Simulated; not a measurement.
# Hf2Cu: response to strain, displacements and fields, part 2 of 3

Aim: for Hf2Cu, derive Grüneisen parameters and put it under pressure.

DFT LDA, scalar-relativistic, plane waves, PAW. Earlier steps stand in the parts before.

## (3) The cell under 2 GPa

At a set pressure the run lowers the enthalpy E + PV, so the energy alone may rise along the way.

Contents of input.yaml:

```yaml
crystal:
  lattice:
    - [-1.554171002, 1.554171002, 5.4267162096]
    - [1.554171002, -1.554171002, 5.4267162096]
    - [1.554171002, 1.554171002, -5.4267162096]
  atoms:
    - { symbol: Hf, position: [0.3447625208, 0.3447625208, 0.0] }
    - { symbol: Hf, position: [0.6552374792, 0.6552374792, 0.0] }
    - { symbol: Cu, position: [0.0, 0.0, 0.0] }
basis:
  ecutwfc: 420
kpoints:
  mp_grid: { grid: [18, 18, 18] }
hamiltonian:
  xc: lda
scf:
  occupations: { method: fermi_dirac, width: 0.15 }
output:
  forces: true
  stress: true
  eigenvalues: true
relax:
  adjacent_minimum: "off"
  f_tol: 0.001
  max_steps: 60
  cell: { stress_tol: 0.02, p_target: 2.0 }
```

Run with:

```sh
$ dft run input.yaml --threads 1 --pin off --max-ram 3072MiB --backend cpu --events-out ev --progress --plain --runs-dir out
```

The program printed:

```text
Warning: RAYON_NUM_THREADS=1 ignored (pool sized by the plan → 1); use --threads N
basis.fft_grid_basis auto: the FFT boxes are laid along the combinations [[1, 0, 1], [0, 1, 1], [0, 0, 1]] of the cell's own vectors, 3.108, 3.108 and 5.855 Å long. The dense box has 24×24×40 points. Along the cell's own vectors, as sized, it would have 40×40×40, 2.78 times as many. Of the 16 symmetry operations that the crystal satisfies within crystal.symmetry.tolerance (time reversal apart; of a slab, those that keep its plane) the dense box along the cell's own vectors carries 16, and the one as laid loses 12 of those. basis.fft_grid_basis: typed keeps the cell's own vectors: state it where this run's energies or levels are differenced outside the engine with another run's, or held beside a run that keeps those vectors.
band count auto-derived: 44 (N_el = 71.0; filled up to band 36; 43 by the electrons, moments and atoms)
Engine: dft, aarch64-unknown-linux-gnu
Pseudopotentials: kind: paw
Pseudopotential: Hf, paw, valence charge 26, recommended cutoff 420 eV (normal), Hf.paw
Pseudopotential: Cu, paw, valence charge 19, recommended cutoff 420 eV (normal), Cu.paw
Functional definition: SPW92
  exchange = slater_x
  correlation = pw_c
Crystal: 3 atoms, lattice volume = 52.432 Å³
Basis set: ecut = 420 eV, 1031 PW (Γ), FFT grids on a1+a3, a2+a3, a3
Bands: 44, of which v1, the nominal top of the filled ones, is band 36 counted from 1 (35 counted from 0)
Symmetry: 16 space group operations
Space group: I4/mmm (ITA 139), of the structure as read, at distance tolerance 3.7e-5 Å
k-points: 480 of 5832
Non-local potential: Hf, projectors of the file, l = 0: 3, l = 1: 2, l = 2: 2, l = 3: 3
Non-local potential: Cu, projectors of the file, l = 0: 3, l = 1: 2, l = 2: 3, l = 3: 1
PAW form: soft (Blöchl's): semilocal exchange-correlation on the pseudo side does not see the compensation charge
PAW frozen core: Hf, regenerated for the run's functional, and the local potential with it (the file was generated under x = pbe(κ = 0.804, μ = 0.2195149727645171), c = pbe(β = 0.06672455060314922))
PAW frozen core: Cu, regenerated for the run's functional, and the local potential with it (the file was generated under x = pbe(κ = 0.804, μ = 0.2195149727645171), c = pbe(β = 0.06672455060314922))
PAW one-centre angular grid: Hf, 590 points (default); XC on 64 Gauss nodes
PAW one-centre angular grid: Cu, 590 points (default); XC on 64 Gauss nodes
Initial density: superposition of atomic densities (neutral atoms: chi_scale 0, normalization atom), corrected by the library's trained network
Initial wavefunctions: pseudopotential atomic-orbital guess
Functional: x = slater, c = lda
SCF iter   1: F=—  HF=-37509.978266 eV  |F-HF|=—  |Δ(HF+E_count)|=         —  Δρ=1.29e-2  dr2=6.22e-2  ethr=1.77e-3  ⟨swp⟩=5.2  Hψ=65679  notcnv=0
preconditioner: auto → Kerker (q_TF=auto, 2.870 Å⁻¹)  [metal: Δε(μ)=0.000 eV  Ē_g=16.420 eV  σ=0.150 eV  W_gap=0.00  n_scr=24 (ndim 8)  ℏωp=39.4 eV  f_vac=0.000  D(μ)=1.62/eV (n_scr^D=12)]
SCF iter   2: F=—  HF=-37509.970212 eV  |F-HF|=—  |Δ(HF+E_count)|=   8.05e-3  Δρ=3.59e-3  dr2=7.05e-3  ethr=8.76e-5  ⟨swp⟩=2.0  Hψ=28424  notcnv=0
SCF iter   3: F=—  HF=-37509.969433 eV  |F-HF|=—  |Δ(HF+E_count)|=   7.79e-4  Δρ=2.58e-3  dr2=4.39e-3  ethr=9.93e-6  ⟨swp⟩=1.6  Hψ=22813  notcnv=0
SCF iter   4: F=—  HF=-37509.968839 eV  |F-HF|=—  |Δ(HF+E_count)|=   5.94e-4  Δρ=3.82e-4  dr2=1.43e-4  ethr=6.18e-6  ⟨swp⟩=2.0  Hψ=24256  notcnv=0  defer=1
SCF iter   5: F=—  HF=-37509.968836 eV  |F-HF|=—  |Δ(HF+E_count)|=   2.92e-6  Δρ=2.43e-4  dr2=2.75e-5  ethr=2.01e-7  ⟨swp⟩=2.1  Hψ=35974  notcnv=0  defer=1
SCF iter   6: F=—  HF=-37509.968799 eV  |F-HF|=—  |Δ(HF+E_count)|=   3.73e-5  Δρ=9.83e-5  dr2=3.62e-6  ethr=3.87e-8  ⟨swp⟩=2.1  Hψ=36725  notcnv=0  defer=1
SCF iter   7: F=—  HF=-37509.968799 eV  |F-HF|=—  |Δ(HF+E_count)|=   2.71e-7  Δρ=2.52e-5  dr2=4.26e-7  ethr=5.11e-9  ⟨swp⟩=2.1  Hψ=37331  notcnv=0  defer=1
SCF iter   8: F=-37509.968799 eV  HF=-37509.968799 eV  |F-HF|=5.26e-8  |Δ(HF+E_count)|=   5.17e-9  Δρ=9.64e-6  dr2=7.27e-8  ethr=1.41e-10  ⟨swp⟩=6.5  Hψ=93793  notcnv=0
SCF 1 converged in 8 iterations: F = -37509.968799 eV  dr2 = 7.27e-8
relax step   1: F+E_penalty+E_count = -37509.96879909 eV  Δ(F+E_penalty+E_count) = +0.000e0 eV  max|allowed force component| = 7.870e-4 eV/Å  Δτ_max = 0.0000 Å  P = -0.000 GPa  Ω = 52.432 Å³  (8 SCF iters, dr2 threshold 1.00e-7 eV, accepted)
Crystal: 3 atoms, lattice volume = 50.151 Å³
Basis set: ecut = 420 eV, 973 PW (Γ), FFT grids on a1+a3, a2+a3, a3
Initial density: handed on by an earlier stage of this run
Initial wavefunctions: those handed on with the density
iter 1 solved again at ethr=7.92e-4 eV; its pass at ethr=3.10e-3 eV (dr2=5.62e-1 eV) is discarded
SCF iter   1: F=—  HF=-37509.977292 eV  |F-HF|=—  |Δ(HF+E_count)|=         —  Δρ=2.86e-2  dr2=5.62e-1  ethr=7.92e-4  ⟨swp⟩=1.0  Hψ=87886  notcnv=0
preconditioner: auto → Kerker (q_TF=auto, 2.891 Å⁻¹)  [metal: Δε(μ)=0.011 eV  Ē_g=16.482 eV  σ=0.150 eV  W_gap=0.02  n_scr=20 (ndim 8)  ℏωp=40.3 eV  f_vac=0.000  D(μ)=1.49/eV (n_scr^D=10)]
SCF iter   2: F=—  HF=-37509.930972 eV  |F-HF|=—  |Δ(HF+E_count)|=   4.63e-2  Δρ=8.49e-3  dr2=1.29e-1  ethr=7.92e-4  ⟨swp⟩=1.9  Hψ=23278  notcnv=0
SCF iter   3: F=—  HF=-37509.913110 eV  |F-HF|=—  |Δ(HF+E_count)|=   1.79e-2  Δρ=6.14e-3  dr2=4.84e-2  ethr=1.81e-4  ⟨swp⟩=1.0  Hψ=24848  notcnv=0
SCF iter   4: F=—  HF=-37509.906909 eV  |F-HF|=—  |Δ(HF+E_count)|=   6.20e-3  Δρ=1.13e-3  dr2=1.54e-3  ethr=6.82e-5  ⟨swp⟩=2.0  Hψ=23015  notcnv=0  defer=7
SCF iter   5: F=—  HF=-37509.906787 eV  |F-HF|=—  |Δ(HF+E_count)|=   1.22e-4  Δρ=5.24e-4  dr2=1.03e-4  ethr=2.17e-6  ⟨swp⟩=2.0  Hψ=36310  notcnv=0  defer=8
SCF iter   6: F=—  HF=-37509.906737 eV  |F-HF|=—  |Δ(HF+E_count)|=   5.06e-5  Δρ=1.70e-4  dr2=1.90e-5  ethr=1.45e-7  ⟨swp⟩=2.0  Hψ=36426  notcnv=0  defer=10
SCF iter   7: F=—  HF=-37509.906732 eV  |F-HF|=—  |Δ(HF+E_count)|=   4.29e-6  Δρ=1.04e-4  dr2=4.31e-6  ethr=2.67e-8  ⟨swp⟩=2.1  Hψ=37351  notcnv=0  defer=11
SCF iter   8: F=-37509.906732 eV  HF=-37509.906732 eV  |F-HF|=1.04e-7  |Δ(HF+E_count)|=   6.69e-7  Δρ=2.02e-5  dr2=2.55e-7  ethr=4.23e-10  ⟨swp⟩=6.0  Hψ=106027  notcnv=0
SCF 2 converged in 8 iterations: F = -37509.906732 eV  dr2 = 2.55e-7
relax step   2: F+E_penalty+E_count = -37509.90673172 eV  Δ(F+E_penalty+E_count) = +6.207e-2 eV  max|allowed force component| = 5.779e-1 eV/Å  Δτ_max = 0.0254 Å  P = +7.141 GPa  Ω = 50.151 Å³  energy of the carried Pulay correction = +6.932e-4 eV  (8 SCF iters, dr2 threshold 3.00e-7 eV, rejected (line search))
Crystal: 3 atoms, lattice volume = 51.734 Å³
Basis set: ecut = 420 eV, 999 PW (Γ), FFT grids on a1+a3, a2+a3, a3
iter 1 solved again at ethr=4.14e-4 eV; its pass at ethr=3.10e-3 eV (dr2=2.94e-1 eV) is discarded
SCF iter   1: F=—  HF=-37510.007301 eV  |F-HF|=—  |Δ(HF+E_count)|=         —  Δρ=1.82e-2  dr2=2.94e-1  ethr=4.14e-4  ⟨swp⟩=1.0  Hψ=88110  notcnv=0
preconditioner: auto → Kerker (q_TF=auto, 2.876 Å⁻¹)  [metal: Δε(μ)=0.012 eV  Ē_g=16.476 eV  σ=0.150 eV  W_gap=0.02  n_scr=24 (ndim 8)  ℏωp=39.7 eV  f_vac=0.000  D(μ)=1.66/eV (n_scr^D=12)]
SCF iter   2: F=—  HF=-37509.992533 eV  |F-HF|=—  |Δ(HF+E_count)|=   1.48e-2  Δρ=1.70e-2  dr2=8.38e-2  ethr=4.14e-4  ⟨swp⟩=2.0  Hψ=29287  notcnv=0
SCF iter   3: F=—  HF=-37509.972272 eV  |F-HF|=—  |Δ(HF+E_count)|=   2.03e-2  Δρ=3.98e-3  dr2=4.47e-2  ethr=1.18e-4  ⟨swp⟩=2.0  Hψ=43758  notcnv=0  defer=3
SCF iter   4: F=—  HF=-37509.965392 eV  |F-HF|=—  |Δ(HF+E_count)|=   6.88e-3  Δρ=2.07e-3  dr2=3.98e-3  ethr=6.29e-5  ⟨swp⟩=2.0  Hψ=23460  notcnv=0  defer=3
SCF iter   5: F=—  HF=-37509.964885 eV  |F-HF|=—  |Δ(HF+E_count)|=   5.07e-4  Δρ=1.23e-3  dr2=9.36e-4  ethr=5.61e-6  ⟨swp⟩=2.0  Hψ=25478  notcnv=0  defer=3
SCF iter   6: F=—  HF=-37509.964877 eV  |F-HF|=—  |Δ(HF+E_count)|=   8.26e-6  Δρ=1.32e-4  dr2=1.19e-5  ethr=1.32e-6  ⟨swp⟩=2.0  Hψ=24359  notcnv=0  defer=3
SCF iter   7: F=—  HF=-37509.964864 eV  |F-HF|=—  |Δ(HF+E_count)|=   1.28e-5  Δρ=1.09e-4  dr2=5.36e-6  ethr=1.68e-8  ⟨swp⟩=2.0  Hψ=36721  notcnv=0  defer=3
SCF iter   8: F=—  HF=-37509.964860 eV  |F-HF|=—  |Δ(HF+E_count)|=   4.08e-6  Δρ=2.64e-5  dr2=3.59e-7  ethr=7.55e-9  ⟨swp⟩=2.0  Hψ=35903  notcnv=0  defer=4
SCF iter   9: F=—  HF=-37509.964860 eV  |F-HF|=—  |Δ(HF+E_count)|=   4.34e-8  Δρ=1.02e-5  dr2=4.64e-8  ethr=5.05e-10  ⟨swp⟩=2.0  Hψ=36650  notcnv=0  defer=4
SCF iter  10: F=—  HF=-37509.964860 eV  |F-HF|=—  |Δ(HF+E_count)|=   5.12e-9  Δρ=1.66e-6  dr2=1.70e-9  ethr=6.53e-11  ⟨swp⟩=2.0  Hψ=27063  notcnv=0  defer=4
SCF iter  11: F=—  HF=-37509.964860 eV  |F-HF|=—  |Δ(HF+E_count)|=   1.50e-9  Δρ=4.08e-7  dr2=7.06e-11  ethr=2.39e-12  ⟨swp⟩=2.2  Hψ=36024  notcnv=0  defer=4
SCF iter  12: F=—  HF=-37509.964860 eV  |F-HF|=—  |Δ(HF+E_count)|=  7.28e-12  Δρ=1.43e-7  dr2=8.36e-12  ethr=1.00e-12  ⟨swp⟩=1.0  Hψ=21119  notcnv=0  defer=4
SCF iter  13: F=-37509.964860 eV  HF=-37509.964860 eV  |F-HF|=7.28e-12  |Δ(HF+E_count)|=  7.28e-12  Δρ=3.42e-8  dr2=6.74e-13  ethr=1.00e-12  ⟨swp⟩=7.3  Hψ=106080  notcnv=0
SCF 3 converged in 13 iterations: F = -37509.964860 eV  dr2 = 6.74e-13
relax step   3: F+E_penalty+E_count = -37509.96485976 eV  Δ(F+E_penalty+E_count) = +3.939e-3 eV  max|allowed force component| = 7.577e-3 eV/Å  Δτ_max = 0.0015 Å  P = +1.921 GPa  Ω = 51.734 Å³  energy of the carried Pulay correction = +2.087e-4 eV  (13 SCF iters, accepted)
Crystal: 3 atoms, lattice volume = 51.708 Å³
iter 1 solved again at ethr=1.05e-7 eV; its pass at ethr=3.10e-3 eV (dr2=7.46e-5 eV) is discarded
SCF iter   1: F=—  HF=-37509.964555 eV  |F-HF|=—  |Δ(HF+E_count)|=         —  Δρ=3.07e-4  dr2=7.47e-5  ethr=1.05e-7  ⟨swp⟩=1.0  Hψ=64395  notcnv=0
preconditioner: auto → Kerker (q_TF=auto, 2.876 Å⁻¹)  [metal: Δε(μ)=0.004 eV  Ē_g=16.438 eV  σ=0.150 eV  W_gap=0.01  n_scr=24 (ndim 8)  ℏωp=39.7 eV  f_vac=0.000  D(μ)=1.60/eV (n_scr^D=12)]
SCF iter   2: F=—  HF=-37509.964552 eV  |F-HF|=—  |Δ(HF+E_count)|=   2.68e-6  Δρ=8.42e-5  dr2=1.70e-5  ethr=1.05e-7  ⟨swp⟩=1.3  Hψ=21348  notcnv=0
SCF iter   3: F=—  HF=-37509.964545 eV  |F-HF|=—  |Δ(HF+E_count)|=   7.08e-6  Δρ=6.52e-5  dr2=6.66e-6  ethr=2.39e-8  ⟨swp⟩=1.3  Hψ=21265  notcnv=0
SCF iter   4: F=—  HF=-37509.964544 eV  |F-HF|=—  |Δ(HF+E_count)|=   8.61e-7  Δρ=1.85e-5  dr2=2.09e-7  ethr=9.38e-9  ⟨swp⟩=2.0  Hψ=23189  notcnv=0
SCF iter   5: F=—  HF=-37509.964544 eV  |F-HF|=—  |Δ(HF+E_count)|=  6.40e-10  Δρ=3.89e-6  dr2=1.48e-8  ethr=2.94e-10  ⟨swp⟩=2.0  Hψ=32512  notcnv=0
SCF iter   6: F=-37509.964544 eV  HF=-37509.964544 eV  |F-HF|=2.28e-9  |Δ(HF+E_count)|=   1.94e-8  Δρ=2.99e-6  dr2=4.65e-9  ethr=2.08e-11  ⟨swp⟩=5.7  Hψ=90669  notcnv=0
SCF 4 converged in 6 iterations: F = -37509.964544 eV  dr2 = 4.65e-9
relax step   4: F+E_penalty+E_count = -37509.96454428 eV  Δ(F+E_penalty+E_count) = +3.155e-4 eV  max|allowed force component| = 4.041e-4 eV/Å  Δτ_max = 0.0004 Å  P = +2.001 GPa  Ω = 51.708 Å³  energy of the carried Pulay correction = +2.167e-4 eV  (6 SCF iters, dr2 threshold 1.71e-8 eV, accepted)
Initial wavefunctions: pseudopotential atomic-orbital guess (no wavefunctions were taken with the density)
iter 1 solved again at ethr=2.10e-9 eV; its pass at ethr=3.10e-3 eV (dr2=1.49e-6 eV) is discarded
SCF iter   1: F=—  HF=-37509.964329 eV  |F-HF|=—  |Δ(HF+E_count)|=         —  Δρ=2.24e-5  dr2=4.12e-8  ethr=2.10e-9  ⟨swp⟩=5.2  Hψ=153226  notcnv=0
preconditioner: auto → Kerker (q_TF=auto, 2.876 Å⁻¹)  [metal: Δε(μ)=0.003 eV  Ē_g=16.439 eV  σ=0.150 eV  W_gap=0.01  n_scr=24 (ndim 8)  ℏωp=39.7 eV  f_vac=0.000  D(μ)=1.60/eV (n_scr^D=12)]
SCF iter   2: F=—  HF=-37509.964329 eV  |F-HF|=—  |Δ(HF+E_count)|=   7.38e-8  Δρ=1.42e-5  dr2=3.11e-8  ethr=5.80e-11  ⟨swp⟩=2.7  Hψ=39059  notcnv=0
SCF iter   3: F=—  HF=-37509.964329 eV  |F-HF|=—  |Δ(HF+E_count)|=   7.51e-9  Δρ=7.31e-6  dr2=6.95e-9  ethr=4.38e-11  ⟨swp⟩=2.2  Hψ=33681  notcnv=0
SCF iter   4: F=—  HF=-37509.964329 eV  |F-HF|=—  |Δ(HF+E_count)|=   1.74e-9  Δρ=2.28e-6  dr2=9.12e-10  ethr=9.79e-12  ⟨swp⟩=3.0  Hψ=37763  notcnv=0
SCF iter   5: F=—  HF=-37509.964329 eV  |F-HF|=—  |Δ(HF+E_count)|=  1.24e-10  Δρ=9.78e-7  dr2=1.70e-10  ethr=1.28e-12  ⟨swp⟩=2.0  Hψ=35735  notcnv=0
SCF iter   6: F=—  HF=-37509.964329 eV  |F-HF|=—  |Δ(HF+E_count)|=  4.37e-11  Δρ=2.35e-7  dr2=4.34e-11  ethr=1.00e-12  ⟨swp⟩=2.0  Hψ=24327  notcnv=0
SCF iter   7: F=—  HF=-37509.964329 eV  |F-HF|=—  |Δ(HF+E_count)|=  1.46e-11  Δρ=8.20e-8  dr2=7.25e-12  ethr=1.00e-12  ⟨swp⟩=1.0  Hψ=21120  notcnv=0
SCF iter   8: F=-37509.964329 eV  HF=-37509.964329 eV  |F-HF|=1.46e-11  |Δ(HF+E_count)|=  1.46e-11  Δρ=1.88e-8  dr2=3.82e-13  ethr=1.00e-12  ⟨swp⟩=7.1  Hψ=97100  notcnv=0
SCF 5 converged in 8 iterations: F = -37509.964329 eV  dr2 = 3.82e-13
relax step   5: F+E_penalty+E_count = -37509.96432907 eV  Δ(F+E_penalty+E_count) = +2.152e-4 eV  max|allowed force component| = 3.528e-4 eV/Å  Δτ_max = 0.0000 Å  P = +2.000 GPa  Ω = 51.708 Å³  stress off target by 4.18e-3 GPa  SCF on the basis re-selected at this cell (its energy is not comparable with the rows above)  (8 SCF iters)
basis re-selected at this cell: Δ(F+E_penalty+E_count) = +2.152e-4 eV, ΔP = -0.001 GPa vs the last step (what re-selecting the basis moved, of the pressure what is left beyond the Pulay correction that the steps carried, after the strain that the cell walked since its last selection, with what the two solves' SCF thresholds leave and, on support functions, any second-order correction that the steps lacked; it is no measure of the basis error at this ecutwfc). This SCF's stress stands 4.18e-3 GPa from its target on what of the cell is left free (relax.cell.stress_tol is 2.00e-2 GPa) and its largest allowed force component is 3.53e-4 eV/Å (relax.f_tol is 1.00e-3 eV/Å): within both
SCF converged after 8 iterations
Free energy (F): -37509.964329 eV
Harris-Foulkes:  -37509.964329 eV  (|F-HF|=1.46e-11)
Internal energy: -37509.837645 eV  (E = F + TS)
E sigma→0 (E₀):  -37509.900987 eV
Entropy (-TS):   -0.126684 eV (-42.228 meV/atom)
Fermi energy:    20.879453 eV
--- Per-component energies (eV) ---
  E_band       = -158.233575
  E_kinetic    = 1157.062787
  E_local      = -13581.926014  (includes V_loc(G=0)·N_el)
  E_nonlocal   = -2075.847459
  E_hartree    = 6307.803635
  E_xc         = -687.790687
  E_vxc        = -653.255919  (∫ρ·V_xc dr)
  E_paw        = -14962.227693  (= ΣΔE_a)
  E_vpaw       = 2380.125523  (= ΣTr[D̂ρ^β])
  E_aug_tail   = 0.000217  (compensation charges beyond the density's cutoff)
  E_ewald      = -13672.276576
  E_core_change = 5.364145  (= ΣΔE_core)
  E_smearing   = -0.126684  (= −TS)
  E_closure    = 0.000000  (closes the sum)
  Σ components = -37509.964329   (vs F -37509.964329, Δ=0.00e0)
--- Forces (eV/Å), atoms counted from 1 ---
  atom   1  Hf     0.00000000    -0.00000000    -0.00035279
  atom   2  Hf     0.00000000     0.00000000     0.00035279
  atom   3  Cu    -0.00000000     0.00000000     0.00000000
  max |Σ_I F_I| component: 3.47e-18 eV/Å
--- Stress (GPa, compression-positive) ---
        1.998254       0.000000       0.000000
        0.000000       1.998254       0.000000
        0.000000      -0.000000       2.004178
  P = ⅓ Tr σ = 2.0002 GPa (20.002 kbar)
--- Band table (eV; the first three rows and the last of 480) ---
  k-point 0: bands = ["-91.6350", "-49.4586", "-49.4586", "-49.3925", "-40.7510", "-40.6622", "-9.8157", "-9.2903", "-9.2903", "-9.0983", "-9.0375", "-9.0375", "9.2510", "9.2702", "9.2702", "9.2748", "9.2830", "9.2872", "9.2927", "9.2927", "9.3058", "9.3191", "9.3191", "9.3356", "9.3356", "9.3398", "12.6173", "16.6015", "16.6375", "16.8743", "17.4088", "17.4088", "17.5568", "18.9729", "20.1582", "21.5010", "23.4279", "23.4279", "23.5935", "24.3006", "24.3006", "24.9921", "25.4626", "26.9280"]
  k-point 1: bands = ["-91.6350", "-49.4587", "-49.4587", "-49.3925", "-40.7481", "-40.6618", "-9.8088", "-9.3178", "-9.3079", "-9.0815", "-9.0599", "-9.0503", "9.2528", "9.2682", "9.2707", "9.2750", "9.2854", "9.2869", "9.2924", "9.2924", "9.3072", "9.3176", "9.3188", "9.3337", "9.3341", "9.3396", "12.7585", "16.6246", "16.6781", "16.9394", "17.3822", "17.4832", "17.5347", "19.0789", "20.0787", "21.5126", "23.1270", "23.1351", "23.3496", "24.2887", "24.4986", "25.3488", "25.7690", "26.8017"]
  k-point 2: bands = ["-91.6349", "-49.4592", "-49.4591", "-49.3924", "-40.7395", "-40.6605", "-9.7900", "-9.3757", "-9.3580", "-9.1219", "-9.0868", "-9.0538", "9.2579", "9.2655", "9.2724", "9.2748", "9.2864", "9.2902", "9.2906", "9.2914", "9.3109", "9.3150", "9.3181", "9.3284", "9.3300", "9.3385", "13.1686", "16.6933", "16.7903", "17.0397", "17.3182", "17.4657", "17.7774", "19.3639", "19.8509", "21.5229", "22.6452", "22.6627", "23.1597", "24.1446", "24.2852", "25.6311", "26.7353", "26.8285"]
  k-point 479: bands = ["-91.6350", "-49.4586", "-49.4586", "-49.3925", "-40.7456", "-40.6678", "-9.6768", "-9.3000", "-9.3000", "-9.2511", "-9.0274", "-9.0274", "9.2437", "9.2719", "9.2719", "9.2744", "9.2789", "9.2929", "9.2929", "9.2995", "9.3107", "9.3107", "9.3143", "9.3354", "9.3429", "9.3429", "14.0758", "14.7358", "16.3885", "16.4512", "17.4134", "17.4134", "17.5621", "19.4105", "19.9234", "21.2528", "22.3446", "22.3446", "24.3656", "25.3938", "26.8534", "26.8534", "26.9895", "27.3258"]
--- Relaxed structure (4 steps of the walk, 3 accepted, 1 SCFs on fresh bases) ---
  F+E_penalty+E_count = -37509.96432907 eV   max|allowed force component| = 3.528e-4 eV/Å   (the final SCF, on the basis selected at the relaxed cell)
  cell:  # Å, volume = 51.7076 Å³
    - [-1.5472925931778674, 1.5472925931778674, 5.399448884347593]
    - [1.5472925931778674, -1.5472925931778674, 5.399448884347593]
    - [1.5472925931778674, 1.5472925931778674, -5.399448884347593]
  atoms:
    - { symbol: Hf, position: [0.3448626731049012, 0.3448626731049012, -5.252645374227127e-34] }
    - { symbol: Hf, position: [0.6551373268950986, 0.6551373268950986, -5.811838855487358e-34] }
    - { symbol: Cu, position: [3.3298288523223726e-21, 3.3298288523233883e-21, 1.0042286406858199e-33] }
```

Run time: 6.3 min. Hardware: 1 thread of Arm Neoverse V1, shared host; peak memory 0.98 GiB.

The steps of the relaxation:

```csv
step,E - E(step 1) (eV/cell),largest force component (eV/Å),pressure (GPa),volume (Å³)
1,0.0000,0.0008,0.00,52.43
2,0.0621,0.5779,7.14,50.15
3,0.0039,0.0076,1.92,51.73
4,0.0043,0.0004,2.00,51.71
5,0.0045,0.0004,2.00,51.71
```

Step 1 is the start. Step 5 repeats the geometry before it on a plane-wave basis chosen anew for that cell, so its energy need not be comparable with the rows above. Step 2 was tried and not accepted.

Lengths and angles in the start's conventional setting:

«Before» is this run's own start.

|  | before | after | change |
| --- | --- | --- | --- |
| a (Å) | 3.108 | 3.095 | -0.4 % |
| b (Å) | 3.108 | 3.095 | -0.4 % |
| c (Å) | 10.853 | 10.799 | -0.5 % |
| volume (Å³/atom) | 17.48 | 17.24 | -1.4 % |
| shortest distance (Å) | 2.769 | 2.756 | -0.5 % |
| space group (0.01 Å) | I4/mmm | I4/mmm | same |

The run keeps the 16 symmetry operations of the start, so it could not have lowered the symmetry.

(Part 2 of 3 ends here.)
